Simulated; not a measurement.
**NaSrYWO6: normal modes and further scans**

Aim: for NaSrYWO6, get the zone-centre phonons and push the atoms along a low mode and relax.

Program: an electronic-structure code. Level of theory: DFT PBE, scalar-relativistic, plane waves, PAW. These are calculated values, not measurements.

5 further runs of the same task are left out: 5 set aside as unsound or not needed.

### 1 The system as given

The structure is cubic, space group F-43m (No. 216). The conventional cell has a = 8.293 Å, b = 8.293 Å, c = 8.293 Å, α = 90.00°, β = 90.00°, γ = 90.00°. Na (site symmetry -43m) has 12 O at 2.94 Å as nearest neighbours. Sr (site symmetry -43m) is surrounded by 12 O at 2.94 Å. Around Y (site symmetry -43m) lie 6 O at 2.22 Å. W (site symmetry -43m) is surrounded by 6 O at 1.93 Å. O (site symmetry 2mm) is surrounded by 1 W at 1.93 Å and 1 Y at 2.22 Å.

Coordinates:

```
Na Sr Y W O
1.0
     0.00000    4.14643    4.14643
     4.14643    0.00000    4.14643
     4.14643    4.14643    0.00000
Na Sr Y W O
1 1 1 1 6
Cartesian
  2.0732 2.0732 2.0732
  6.2196 6.2196 6.2196
  4.1464 4.1464 4.1464
  0.0000 0.0000 0.0000
  1.9288 4.1464 4.1464
  6.3641 4.1464 4.1464
  4.1464 4.1464 6.3641
  4.1464 4.1464 1.9288
  4.1464 1.9288 4.1464
  4.1464 6.3641 4.1464
```

It goes back to an entry of the Materials Project, which need not be the stable form.

It is the result of an earlier relaxation at this level (volume 14.26 Å³/atom; gap on the mesh: 2.53 eV).

### 2 Zero of energy

Reference values: F = -22680.6426 eV; pressure -0.01 GPa; largest force 0.000 eV/Å; gap on the mesh 2.53 eV. It was computed beforehand with the settings of the runs below.

### 3 Normal modes

The input, input.yaml:

```yaml
crystal:
  lattice:
    - [0.0, 4.1464292456, 4.1464292456]
    - [4.1464292456, 0.0, 4.1464292456]
    - [4.1464292456, 4.1464292456, 0.0]
  atoms:
    - { symbol: Na, position: [0.25, 0.25, 0.25] }
    - { symbol: Sr, position: [0.75, 0.75, 0.75] }
    - { symbol: "Y", position: [0.5, 0.5, 0.5] }
    - { symbol: W, position: [0.0, 0.0, 0.0] }
    - { symbol: O, position: [0.767416685, 0.232583315, 0.232583315] }
    - { symbol: O, position: [0.232583315, 0.767416685, 0.767416685] }
    - { symbol: O, position: [0.767416685, 0.767416685, 0.232583315] }
    - { symbol: O, position: [0.232583315, 0.232583315, 0.767416685] }
    - { symbol: O, position: [0.232583315, 0.767416685, 0.232583315] }
    - { symbol: O, position: [0.767416685, 0.232583315, 0.767416685] }
basis:
  ecutwfc: 420
kpoints:
  mp_grid: { grid: [6, 6, 6] }
hamiltonian:
  xc: pbe
scf:
  occupations: { method: gaussian, width: 0.05 }
output:
  eigenvalues: true
phonons:
  method: fd
  supercell: [1, 1, 1]
  amplitude: 0.02
  eigenvectors: true
  dielectric: false
```

The run is started by

```
$ dft run input.yaml --threads 2 --pin off --max-ram 5120MiB --backend cpu --events-out ev --progress --plain --runs-dir out
```

Output, shortened:

```text
Warning: RAYON_NUM_THREADS=2 ignored (pool sized by the plan → 2); use --threads N
[...]
Pseudopotentials: kind: paw
Pseudopotential: Na, paw, valence charge 9, recommended cutoff 420 eV (normal), Na.paw
Pseudopotential: Sr, paw, valence charge 10, recommended cutoff 420 eV (normal), Sr.paw
Pseudopotential: Y, paw, valence charge 11, recommended cutoff 420 eV (normal), Y.paw
Pseudopotential: W, paw, valence charge 14, recommended cutoff 420 eV (normal), W.paw
Pseudopotential: O, paw, valence charge 6, recommended cutoff 420 eV (normal), O.paw
Functional definition: PBE
[...]
Crystal: 10 atoms, lattice volume = 142.578 Å³
[...]
  symmetry images taken by strict's conditions (phonons.symmetry_images: auto; settled by no image being taken that strict refuses)
  ASR residual: 1.240e-2 → 0.000e0 eV/Å²; symmetrization residual: 2.691e-3 eV/Å²
  largest component of a force at the reference: 7.7e-5 eV/Å
  ASR residual per site (eV/Å²): 5.20e-4 5.70e-4 2.93e-3 1.24e-2 4.94e-3 4.94e-3 4.94e-3 4.94e-3 4.94e-3 4.94e-3
  Γ frequencies (cm⁻¹): -154.19 -154.19 -154.19 -57.12 -57.12 -57.12 0.00 0.00 0.00 65.41 65.41 65.41 133.67 133.67 133.67 187.35 187.35 187.35 276.01 276.01 276.01 392.48 392.48 392.48 575.66 575.66 575.66 587.87 587.87 871.97
  density of states and harmonic sums: on the 13×13×13 q-mesh, interpolated from the force constants of a 1×1×1 supercell (no non-analytic term)
  largest difference from the sums on the solved wave vectors: F 5.92e-1 eV, S 8.58e-4 and C_V 2.66e-4 eV/K
[...]
```

Wall time 2.7 min (2 threads of Arm Neoverse V1, shared host); peak memory 0.84 GiB.

Wavenumbers in cm⁻¹, from the file of eigenvectors (i: imaginary; no LO–TO term): 1: 154i, 2: 154i, 3: 154i, 4: 57i, 5: 57i, 6: 57i, 7: 0, 8: 0, 9: 0, 10: 65, 11: 65, 12: 65, 13: 134, 14: 134, 15: 134, 16: 187, 17: 187, 18: 187, 19: 276, 20: 276, 21: 276, 22: 392, 23: 392, 24: 392, 25: 576, 26: 576, 27: 576, 28: 588, 29: 588, 30: 872. Three modes near zero are the rigid translations.

### 4 The disturbance

The atoms are moved along a mode of 154i cm⁻¹:

```
atom  ux (Å)  uy (Å)  uz (Å)
 Na1   0.000   0.000   0.000
 Sr2   0.000   0.000   0.000
  Y3   0.000   0.000   0.000
  W4   0.000   0.000   0.000
  O5   0.000   0.022  -0.140
  O6   0.000   0.022   0.140
  O7  -0.144  -0.043   0.000
  O8   0.137   0.000   0.000
  O9   0.003   0.000  -0.022
 O10   0.003   0.000   0.022
```

(Part 1 of 3 ends here.)
